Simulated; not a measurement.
# GeH₃F (singlet): PBE, r2SCAN, PBE0, B3LYP, BHLYP, wB97M-V over vertical spin and charge gaps and displaced geometries, cc-pVDZ, part 2 of 3

Gaussian basis; cc-pVDZ, all electrons in the functionals. Earlier steps stand in the parts before.

**13. PBE0, charge 0, triplet**

File in.yaml:

```yaml
crystal:
  periodic: [false, false, false]
  atoms:
    - {symbol: Ge, position_ang: [-0.335893, -0.002403, 0.001544]}
    - {symbol: F, position_ang: [1.406007, 0.010057, -0.006463]}
    - {symbol: H, position_ang: [-0.775318, 1.466462, 0.004484]}
    - {symbol: H, position_ang: [-0.753666, -0.742234, 1.277782]}
    - {symbol: H, position_ang: [-0.765397, -0.740640, -1.271719]}
basis:
  gaussian: {orbitals: cc-pVDZ}
magnetization: {spin_polarized: true, initial_magnetization: 2}
hamiltonian: {xc: {name: PBE0}}
output: {forces: true, orbitals: {seedname: orbitals}}
```

Launch:

```console
$ dft run in.yaml --threads 1 --pin off --events-out ev --progress --plain --max-ram 2393MiB
```

The log of the run:

```text
Functional definition: PBE0
  name "PBE0"
  cite "Adamo & Barone, J. Chem. Phys. 110, 6158 (1999) doi:10.1063/1.478522"
  cite "Perdew, Burke & Ernzerhof, Phys. Rev. Lett. 77, 3865 (1996) doi:10.1103/PhysRevLett.77.3865"
  parent pbe
  parameter a = 0.25
  parameter kappa = 0.804
  parameter beta = 0.06672455060314922
  exchange = (1 - a)*pbe_x(kappa = kappa, mu = beta*pi^2/3) + a*exact_x
  correlation = pbe_c(beta = beta)
584 factors; integrals over basis functions are off by at most 9.2e-4 eV
mean field evaluation 1: about -59264.7284 eV, gradient 2.0e1 eV
mean field evaluation 2: about -59253.8668 eV, gradient 5.6e1 eV
mean field evaluation 4: about -59266.3252 eV, gradient 2.5e0 eV
mean field evaluation 8: about -59266.3939 eV, gradient 2.4e-1 eV
mean field evaluation 16: about -59266.3947 eV, gradient 1.1e-3 eV
mean field evaluation 32: about -59266.3947 eV, gradient 9.6e-6 eV
mean field -59266.39469449 eV, -2177.9998328173 hartree, gradient 3.7e-8 eV, S^2 2.006583; 3 other end points of the search recorded, 0 dependent functions left out
the calculation of the forces begins
reference -59266.39472012 eV, -2177.9998337591 hartree; 23, 21 occupied and 33, 35 virtual orbitals, 584 factors
Total energy: -59266.39472012 eV, -2177.9998337591 hartree
Atom 0 at    -0.335893    -0.002403     0.001544 Å, force    -4.177380    -2.154039     0.017875 eV/Å
Atom 1 at     1.406007     0.010057    -0.006463 Å, force     4.317201     0.196150    -0.019742 eV/Å
Atom 2 at    -0.775318     1.466462     0.004484 Å, force    -0.299405     1.024260     0.002018 eV/Å
Atom 3 at    -0.753666    -0.742234     1.277782 Å, force     0.082024     0.466511     0.484935 eV/Å
Atom 4 at    -0.765397    -0.740640    -1.271719 Å, force     0.077561     0.467117    -0.485086 eV/Å
Dipole moment:    -0.216425     0.178433     0.001107 e Å
```

It took 7.5 s on 1 thread of Arm Neoverse V2, shared host.

From the report: ⟨S²⟩ of the determinant 2.007 (pure triplet: 2.00).

From charge 0, singlet: +171.3 kcal/mol.

Orbitals, density, ELF and potential are computed afterwards from the orbital file.

Frontier orbitals at PBE0/cc-pVDZ (alpha spin), with the share of their density that lies nearest to each atom:

```
orbital  energy (eV)                                        lies on
   HOMO        -2.46  Ge1 26 %; F2 24 %; H3, H4, H5 about 17 % each
   LUMO         0.42      H3 35 %; Ge1 24 %; H4, H5 about 18 % each
```

ELF in a plane through or near 2 of the atoms.

Ten even steps from ' ' (0.00) to '@' (0.93):
```
                                                        
                                                        
                                                        
                            ......                      
                      ..::--++****--..                  
                      ::==##@@@@@@**::..                
                      ::++%%@@@@@@##==::::::..          
          ..--++**++::::--====++##**++++++++==..        
        ..--**%%@@%%++::....::::--++**######**--        
        ::++%%%%++**%%::--##++**::==##%%@@@@%%++        
        ::++%%%%**##%%::--##++**::==##%%@@@@%%++        
        ..--**%%%%%%++::::::::::--++**######**--        
          ..--++**++::::--====++##**++++++++==..        
                ..    ::++%%@@@@@@##==::::::..          
                      ::==##@@@@@@**::..                
                      ..::--++****--..                  
                            ......                      
                                                        
                                                        
                                                        
```
The map spans 8.5 Å across and 7.7 Å up, centred on the molecule. Atoms in the plane (x, y in Å): Ge1 (0.1, 0.0), F2 (-1.7, 0.0).

log10 of the density (e/Å³) in the same plane.

Values, 10 rows by 14 columns:
```
-4.0 -4.0 -4.0 -4.0 -4.0 -4.0 -4.0 -4.0 -4.0 -4.0 -4.0 -4.0 -4.0 -4.0
-4.0 -4.0 -4.0 -4.0 -3.6 -3.2 -2.9 -2.8 -2.8 -3.2 -3.6 -4.0 -4.0 -4.0
-4.0 -4.0 -3.8 -3.2 -2.7 -2.3 -2.0 -1.7 -1.7 -2.2 -2.7 -3.3 -4.0 -4.0
-4.0 -4.0 -2.7 -1.9 -1.5 -1.4 -1.0 -0.6 -0.6 -1.3 -1.9 -2.5 -3.4 -3.8
-4.0 -3.5 -1.7 -0.6  0.1 -0.2 -0.2  0.2 -0.3 -0.9 -1.5 -2.1 -3.0 -3.4
-4.0 -3.3 -1.4  0.0  1.1  0.5  0.6  1.9  0.3 -0.8 -1.3 -2.0 -2.9 -3.3
-4.0 -3.7 -2.0 -1.0 -0.5 -0.7 -0.5 -0.2 -0.4 -1.0 -1.6 -2.2 -3.1 -3.5
-4.0 -4.0 -3.3 -2.6 -2.2 -1.9 -1.4 -1.1 -1.1 -1.7 -2.3 -2.9 -3.8 -4.0
-4.0 -4.0 -4.0 -3.7 -3.2 -2.9 -2.5 -2.4 -2.4 -2.8 -3.2 -3.8 -4.0 -4.0
-4.0 -4.0 -4.0 -4.0 -4.0 -3.9 -3.6 -3.5 -3.5 -3.8 -4.0 -4.0 -4.0 -4.0
```
The map spans 8.5 Å across and 7.7 Å up, centred on the molecule. Atoms in the plane (x, y in Å): Ge1 (0.1, 0.0), F2 (-1.7, 0.0).

On the surface of density 0.002 e/bohr³ the electrostatic potential runs from -0.96 V near F2 to 1.87 V near H3.

The spin density lies nearest to F2 30 %; H3 29 %; Ge1 15 %; H4, H5 about 13 % each.

**14. PBE0, charge 1, doublet**

in.yaml: that of step 13 with these lines changed.

```diff
@@ -10,3 +10,4 @@
   gaussian: {orbitals: cc-pVDZ}
-magnetization: {spin_polarized: true, initial_magnetization: 2}
+total_charge: 1
+magnetization: {spin_polarized: true, initial_magnetization: 1}
 hamiltonian: {xc: {name: PBE0}}
```

Same command.

The log of the run:

```text
Functional definition: PBE0
  name "PBE0"
  cite "Adamo & Barone, J. Chem. Phys. 110, 6158 (1999) doi:10.1063/1.478522"
  cite "Perdew, Burke & Ernzerhof, Phys. Rev. Lett. 77, 3865 (1996) doi:10.1103/PhysRevLett.77.3865"
  parent pbe
  parameter a = 0.25
  parameter kappa = 0.804
  parameter beta = 0.06672455060314922
  exchange = (1 - a)*pbe_x(kappa = kappa, mu = beta*pi^2/3) + a*exact_x
  correlation = pbe_c(beta = beta)
584 factors; integrals over basis functions are off by at most 9.2e-4 eV
mean field evaluation 1: about -59250.6644 eV, gradient 5.6e1 eV
mean field evaluation 2: about -59109.9309 eV, gradient 1.7e2 eV
mean field evaluation 4: about -59261.1298 eV, gradient 1.2e1 eV
mean field evaluation 8: about -59261.6933 eV, gradient 4.6e-1 eV
mean field evaluation 16: about -59261.6949 eV, gradient 4.7e-4 eV
mean field evaluation 32: about -59261.6949 eV, gradient 6.7e-5 eV
mean field -59261.69485143 eV, -2177.8271167704 hartree, gradient 5.2e-6 eV, S^2 0.760001; 1 other end points of the search recorded, 0 dependent functions left out
the calculation of the forces begins
reference -59261.69487255 eV, -2177.8271175468 hartree; 22, 21 occupied and 34, 35 virtual orbitals, 584 factors
Total energy: -59261.69487255 eV, -2177.8271175468 hartree
Atom 0 at    -0.335893    -0.002403     0.001544 Å, force     0.278005    -2.772573    -0.003012 eV/Å
Atom 1 at     1.406007     0.010057    -0.006463 Å, force     0.202414     0.284339    -0.000754 eV/Å
Atom 2 at    -0.775318     1.466462     0.004484 Å, force    -0.426507     1.602451     0.002964 eV/Å
Atom 3 at    -0.753666    -0.742234     1.277782 Å, force    -0.023797     0.442462     0.686880 eV/Å
Atom 4 at    -0.765397    -0.740640    -1.271719 Å, force    -0.030114     0.443320    -0.686079 eV/Å
Dipole moment:    -0.639658     0.188048     0.003061 e Å
```

It took 5.5 s on 1 thread of Arm Neoverse V2, shared host.

From the report: ⟨S²⟩ of the determinant 0.760 (pure doublet: 0.75).

From charge 0, singlet: +279.7 kcal/mol.

**15. PBE0, displaced geometry v1**

File in.yaml:

```yaml
crystal:
  periodic: [false, false, false]
  atoms:
    - {symbol: Ge, position_ang: [-0.334592, 0.000624, 0.005413]}
    - {symbol: F, position_ang: [1.406475, -0.003059, -0.013747]}
    - {symbol: H, position_ang: [-0.726886, 1.512656, -0.045413]}
    - {symbol: H, position_ang: [-0.808011, -0.758854, 1.257688]}
    - {symbol: H, position_ang: [-0.862126, -0.741081, -1.343303]}
basis:
  gaussian: {orbitals: cc-pVDZ}
hamiltonian: {xc: {name: PBE0}}
output: {orbitals: {seedname: orbitals}}
```

Launched as before.

The log of the run, shortened:

```text
Functional definition: PBE0
  name "PBE0"
  cite "Adamo & Barone, J. Chem. Phys. 110, 6158 (1999) doi:10.1063/1.478522"
  cite "Perdew, Burke & Ernzerhof, Phys. Rev. Lett. 77, 3865 (1996) doi:10.1103/PhysRevLett.77.3865"
  parent pbe
[...]
584 factors; integrals over basis functions are off by at most 9.3e-4 eV
[...]
mean field -59273.74986126 eV, -2178.2701302105 hartree, gradient 3.2e-5 eV, S^2 0.000000; 0 other end points of the search recorded, 0 dependent functions left out
reference -59273.74988326 eV, -2178.2701310191 hartree; 22, 22 occupied and 34, 34 virtual orbitals, 584 factors
Total energy: -59273.74988326 eV, -2178.2701310191 hartree
```

Run time: 1.1 s. Hardware: 1 thread of Arm Neoverse V2, shared host.

From charge 0, singlet: +1.7 kcal/mol.

**16. PBE0, displaced geometry v2**

File in.yaml:

```yaml
crystal:
  periodic: [false, false, false]
  atoms:
    - {symbol: Ge, position_ang: [-0.300657, -0.001934, -0.000184]}
    - {symbol: F, position_ang: [1.276369, 0.018899, 0.003402]}
    - {symbol: H, position_ang: [-0.828336, 1.442881, 0.006169]}
    - {symbol: H, position_ang: [-0.723575, -0.821085, 1.297681]}
    - {symbol: H, position_ang: [-0.838365, -0.838624, -1.354703]}
basis:
  gaussian: {orbitals: cc-pVDZ}
hamiltonian: {xc: {name: PBE0}}
output: {orbitals: {seedname: orbitals}}
```

The command is unchanged.

The log of the run, shortened:

```text
Functional definition: PBE0
  name "PBE0"
  cite "Adamo & Barone, J. Chem. Phys. 110, 6158 (1999) doi:10.1063/1.478522"
  cite "Perdew, Burke & Ernzerhof, Phys. Rev. Lett. 77, 3865 (1996) doi:10.1103/PhysRevLett.77.3865"
  parent pbe
[...]
587 factors; integrals over basis functions are off by at most 9.1e-4 eV
[...]
mean field -59273.02119605 eV, -2178.2433522581 hartree, gradient 2.9e-5 eV, S^2 0.000000; 0 other end points of the search recorded, 0 dependent functions left out
reference -59273.02121822 eV, -2178.2433530727 hartree; 22, 22 occupied and 34, 34 virtual orbitals, 587 factors
Total energy: -59273.02121822 eV, -2178.2433530727 hartree
```

Wall time 1.1 s (1 thread of Arm Neoverse V2, shared host).

From charge 0, singlet: +18.5 kcal/mol.

**17. B3LYP, charge 0, singlet**

File in.yaml:

```yaml
crystal:
  periodic: [false, false, false]
  atoms:
    - {symbol: Ge, position_ang: [-0.335893, -0.002403, 0.001544]}
    - {symbol: F, position_ang: [1.406007, 0.010057, -0.006463]}
    - {symbol: H, position_ang: [-0.775318, 1.466462, 0.004484]}
    - {symbol: H, position_ang: [-0.753666, -0.742234, 1.277782]}
    - {symbol: H, position_ang: [-0.765397, -0.740640, -1.271719]}
basis:
  gaussian: {orbitals: cc-pVDZ}
hamiltonian: {xc: {name: B3LYP}}
```

The command is unchanged.

The log of the run, shortened:

```text
Functional definition: B3LYP
  name "B3LYP"
  cite "Stephens, Devlin, Chabalowski & Frisch, J. Phys. Chem. 98, 11623 (1994) doi:10.1021/j100096a001"
  cite "Becke, Phys. Rev. A 38, 3098 (1988) doi:10.1103/PhysRevA.38.3098"
  cite "Lee, Yang & Parr, Phys. Rev. B 37, 785 (1988) doi:10.1103/PhysRevB.37.785"
  cite "Vosko, Wilk & Nusair, Can. J. Phys. 58, 1200 (1980) doi:10.1139/p80-159"
[...]
584 factors; integrals over basis functions are off by at most 9.2e-4 eV
[...]
mean field -59284.96205052 eV, -2178.6821705661 hartree, gradient 3.3e-5 eV, S^2 0.000000; 0 other end points of the search recorded, 0 dependent functions left out
reference -59284.96225136 eV, -2178.6821779467 hartree; 22, 22 occupied and 34, 34 virtual orbitals, 584 factors
Total energy: -59284.96225136 eV, -2178.6821779467 hartree
```

Run time: 1.1 s. Hardware: 1 thread of Arm Neoverse V2, shared host.

**18. B3LYP, charge 0, triplet**

in.yaml: that of step 17 with these lines changed.

```diff
@@ -10,2 +10,3 @@
   gaussian: {orbitals: cc-pVDZ}
+magnetization: {spin_polarized: true, initial_magnetization: 2}
 hamiltonian: {xc: {name: B3LYP}}
```

Same command.

The log of the run, shortened:

```text
Functional definition: B3LYP
  name "B3LYP"
  cite "Stephens, Devlin, Chabalowski & Frisch, J. Phys. Chem. 98, 11623 (1994) doi:10.1021/j100096a001"
  cite "Becke, Phys. Rev. A 38, 3098 (1988) doi:10.1103/PhysRevA.38.3098"
  cite "Lee, Yang & Parr, Phys. Rev. B 37, 785 (1988) doi:10.1103/PhysRevB.37.785"
  cite "Vosko, Wilk & Nusair, Can. J. Phys. 58, 1200 (1980) doi:10.1139/p80-159"
[...]
584 factors; integrals over basis functions are off by at most 9.2e-4 eV
[...]
mean field -59277.54119711 eV, -2178.4094592331 hartree, gradient 1.8e-6 eV, S^2 2.006041; 6 other end points of the search recorded, 0 dependent functions left out
reference -59277.54141019 eV, -2178.4094670637 hartree; 23, 21 occupied and 33, 35 virtual orbitals, 584 factors
Total energy: -59277.54141019 eV, -2178.4094670637 hartree
```

It took 9.5 s on 1 thread of Arm Neoverse V2, shared host.

From the report: ⟨S²⟩ of the determinant 2.006 (pure triplet: 2.00).

From charge 0, singlet: +171.1 kcal/mol.

**19. B3LYP, charge 1, doublet**

in.yaml: that of step 18 with these lines changed.

```diff
@@ -10,3 +10,4 @@
   gaussian: {orbitals: cc-pVDZ}
-magnetization: {spin_polarized: true, initial_magnetization: 2}
+total_charge: 1
+magnetization: {spin_polarized: true, initial_magnetization: 1}
 hamiltonian: {xc: {name: B3LYP}}
```

Launched as before.

The log of the run, shortened:

```text
Functional definition: B3LYP
  name "B3LYP"
  cite "Stephens, Devlin, Chabalowski & Frisch, J. Phys. Chem. 98, 11623 (1994) doi:10.1021/j100096a001"
  cite "Becke, Phys. Rev. A 38, 3098 (1988) doi:10.1103/PhysRevA.38.3098"
  cite "Lee, Yang & Parr, Phys. Rev. B 37, 785 (1988) doi:10.1103/PhysRevB.37.785"
  cite "Vosko, Wilk & Nusair, Can. J. Phys. 58, 1200 (1980) doi:10.1139/p80-159"
[...]
584 factors; integrals over basis functions are off by at most 9.2e-4 eV
[...]
mean field -59272.86499663 eV, -2178.2376120353 hartree, gradient 3.4e-6 eV, S^2 0.758699; 4 other end points of the search recorded, 0 dependent functions left out
reference -59272.86518236 eV, -2178.2376188606 hartree; 22, 21 occupied and 34, 35 virtual orbitals, 584 factors
Total energy: -59272.86518236 eV, -2178.2376188606 hartree
```

Wall time 8.5 s (1 thread of Arm Neoverse V2, shared host).

From the report: ⟨S²⟩ of the determinant 0.759 (pure doublet: 0.75).

From charge 0, singlet: +279.0 kcal/mol.

**20. B3LYP, displaced geometry v1**

File in.yaml:

```yaml
crystal:
  periodic: [false, false, false]
  atoms:
    - {symbol: Ge, position_ang: [-0.334592, 0.000624, 0.005413]}
    - {symbol: F, position_ang: [1.406475, -0.003059, -0.013747]}
    - {symbol: H, position_ang: [-0.726886, 1.512656, -0.045413]}
    - {symbol: H, position_ang: [-0.808011, -0.758854, 1.257688]}
    - {symbol: H, position_ang: [-0.862126, -0.741081, -1.343303]}
basis:
  gaussian: {orbitals: cc-pVDZ}
hamiltonian: {xc: {name: B3LYP}}
```

Launched as before.

The log of the run, shortened:

```text
Functional definition: B3LYP
  name "B3LYP"
  cite "Stephens, Devlin, Chabalowski & Frisch, J. Phys. Chem. 98, 11623 (1994) doi:10.1021/j100096a001"
  cite "Becke, Phys. Rev. A 38, 3098 (1988) doi:10.1103/PhysRevA.38.3098"
  cite "Lee, Yang & Parr, Phys. Rev. B 37, 785 (1988) doi:10.1103/PhysRevB.37.785"
  cite "Vosko, Wilk & Nusair, Can. J. Phys. 58, 1200 (1980) doi:10.1139/p80-159"
[...]
584 factors; integrals over basis functions are off by at most 9.3e-4 eV
[...]
mean field -59284.89739612 eV, -2178.6797945606 hartree, gradient 4.4e-5 eV, S^2 0.000000; 0 other end points of the search recorded, 0 dependent functions left out
reference -59284.89759855 eV, -2178.6798019997 hartree; 22, 22 occupied and 34, 34 virtual orbitals, 584 factors
Total energy: -59284.89759855 eV, -2178.6798019997 hartree
```

Wall time 1.1 s (1 thread of Arm Neoverse V2, shared host).

From charge 0, singlet: +1.5 kcal/mol.

**21. B3LYP, displaced geometry v2**

File in.yaml:

```yaml
crystal:
  periodic: [false, false, false]
  atoms:
    - {symbol: Ge, position_ang: [-0.300657, -0.001934, -0.000184]}
    - {symbol: F, position_ang: [1.276369, 0.018899, 0.003402]}
    - {symbol: H, position_ang: [-0.828336, 1.442881, 0.006169]}
    - {symbol: H, position_ang: [-0.723575, -0.821085, 1.297681]}
    - {symbol: H, position_ang: [-0.838365, -0.838624, -1.354703]}
basis:
  gaussian: {orbitals: cc-pVDZ}
hamiltonian: {xc: {name: B3LYP}}
```

The command is unchanged.

The log of the run, shortened:

```text
Functional definition: B3LYP
  name "B3LYP"
  cite "Stephens, Devlin, Chabalowski & Frisch, J. Phys. Chem. 98, 11623 (1994) doi:10.1021/j100096a001"
  cite "Becke, Phys. Rev. A 38, 3098 (1988) doi:10.1103/PhysRevA.38.3098"
  cite "Lee, Yang & Parr, Phys. Rev. B 37, 785 (1988) doi:10.1103/PhysRevB.37.785"
  cite "Vosko, Wilk & Nusair, Can. J. Phys. 58, 1200 (1980) doi:10.1139/p80-159"
[...]
587 factors; integrals over basis functions are off by at most 9.1e-4 eV
[...]
mean field -59284.13728400 eV, -2178.6518609554 hartree, gradient 4.1e-5 eV, S^2 0.000000; 0 other end points of the search recorded, 0 dependent functions left out
reference -59284.13748884 eV, -2178.6518684832 hartree; 22, 22 occupied and 34, 34 virtual orbitals, 587 factors
Total energy: -59284.13748884 eV, -2178.6518684832 hartree
```

Run time: 1.1 s. Hardware: 1 thread of Arm Neoverse V2, shared host.

From charge 0, singlet: +19.0 kcal/mol.

**22. BHLYP, charge 0, singlet**

File in.yaml:

```yaml
crystal:
  periodic: [false, false, false]
  atoms:
    - {symbol: Ge, position_ang: [-0.335893, -0.002403, 0.001544]}
    - {symbol: F, position_ang: [1.406007, 0.010057, -0.006463]}
    - {symbol: H, position_ang: [-0.775318, 1.466462, 0.004484]}
    - {symbol: H, position_ang: [-0.753666, -0.742234, 1.277782]}
    - {symbol: H, position_ang: [-0.765397, -0.740640, -1.271719]}
basis:
  gaussian: {orbitals: cc-pVDZ}
hamiltonian: {xc: {name: BHLYP}}
```

The command is unchanged.

The log of the run, shortened:

```text
Functional definition: BHLYP
  name "BHLYP"
  cite "Becke, J. Chem. Phys. 98, 1372 (1993) doi:10.1063/1.464304"
  cite "Becke, Phys. Rev. A 38, 3098 (1988) doi:10.1103/PhysRevA.38.3098"
  cite "Lee, Yang & Parr, Phys. Rev. B 37, 785 (1988) doi:10.1103/PhysRevB.37.785"
[...]
584 factors; integrals over basis functions are off by at most 9.2e-4 eV
[...]
mean field -59282.09641679 eV, -2178.5768604689 hartree, gradient 2.1e-5 eV, S^2 0.000000; 0 other end points of the search recorded, 0 dependent functions left out
reference -59282.09655376 eV, -2178.5768655024 hartree; 22, 22 occupied and 34, 34 virtual orbitals, 584 factors
Total energy: -59282.09655376 eV, -2178.5768655024 hartree
```

It took 1.2 s on 1 thread of Arm Neoverse V2, shared host.

**23. BHLYP, displaced geometry v1**

File in.yaml:

```yaml
crystal:
  periodic: [false, false, false]
  atoms:
    - {symbol: Ge, position_ang: [-0.334592, 0.000624, 0.005413]}
    - {symbol: F, position_ang: [1.406475, -0.003059, -0.013747]}
    - {symbol: H, position_ang: [-0.726886, 1.512656, -0.045413]}
    - {symbol: H, position_ang: [-0.808011, -0.758854, 1.257688]}
    - {symbol: H, position_ang: [-0.862126, -0.741081, -1.343303]}
basis:
  gaussian: {orbitals: cc-pVDZ}
hamiltonian: {xc: {name: BHLYP}}
```

The command is unchanged.

The log of the run, shortened:

```text
Functional definition: BHLYP
  name "BHLYP"
  cite "Becke, J. Chem. Phys. 98, 1372 (1993) doi:10.1063/1.464304"
  cite "Becke, Phys. Rev. A 38, 3098 (1988) doi:10.1103/PhysRevA.38.3098"
  cite "Lee, Yang & Parr, Phys. Rev. B 37, 785 (1988) doi:10.1103/PhysRevB.37.785"
[...]
584 factors; integrals over basis functions are off by at most 9.3e-4 eV
[...]
mean field -59281.99839889 eV, -2178.5732583775 hartree, gradient 2.7e-5 eV, S^2 0.000000; 0 other end points of the search recorded, 0 dependent functions left out
reference -59281.99853697 eV, -2178.5732634518 hartree; 22, 22 occupied and 34, 34 virtual orbitals, 584 factors
Total energy: -59281.99853697 eV, -2178.5732634518 hartree
```

Wall time 1.2 s (1 thread of Arm Neoverse V2, shared host).

From charge 0, singlet: +2.3 kcal/mol.

**24. BHLYP, displaced geometry v2**

File in.yaml:

```yaml
crystal:
  periodic: [false, false, false]
  atoms:
    - {symbol: Ge, position_ang: [-0.300657, -0.001934, -0.000184]}
    - {symbol: F, position_ang: [1.276369, 0.018899, 0.003402]}
    - {symbol: H, position_ang: [-0.828336, 1.442881, 0.006169]}
    - {symbol: H, position_ang: [-0.723575, -0.821085, 1.297681]}
    - {symbol: H, position_ang: [-0.838365, -0.838624, -1.354703]}
basis:
  gaussian: {orbitals: cc-pVDZ}
hamiltonian: {xc: {name: BHLYP}}
```

Same command.

The log of the run, shortened:

```text
Functional definition: BHLYP
  name "BHLYP"
  cite "Becke, J. Chem. Phys. 98, 1372 (1993) doi:10.1063/1.464304"
  cite "Becke, Phys. Rev. A 38, 3098 (1988) doi:10.1103/PhysRevA.38.3098"
  cite "Lee, Yang & Parr, Phys. Rev. B 37, 785 (1988) doi:10.1103/PhysRevB.37.785"
[...]
587 factors; integrals over basis functions are off by at most 9.1e-4 eV
[...]
mean field -59281.30561639 eV, -2178.5477990900 hartree, gradient 1.7e-5 eV, S^2 0.000000; 0 other end points of the search recorded, 0 dependent functions left out
reference -59281.30575595 eV, -2178.5478042190 hartree; 22, 22 occupied and 34, 34 virtual orbitals, 587 factors
Total energy: -59281.30575595 eV, -2178.5478042190 hartree
```

It took 1.3 s on 1 thread of Arm Neoverse V2, shared host.

From charge 0, singlet: +18.2 kcal/mol.

(Continued in part 3 of 3.)
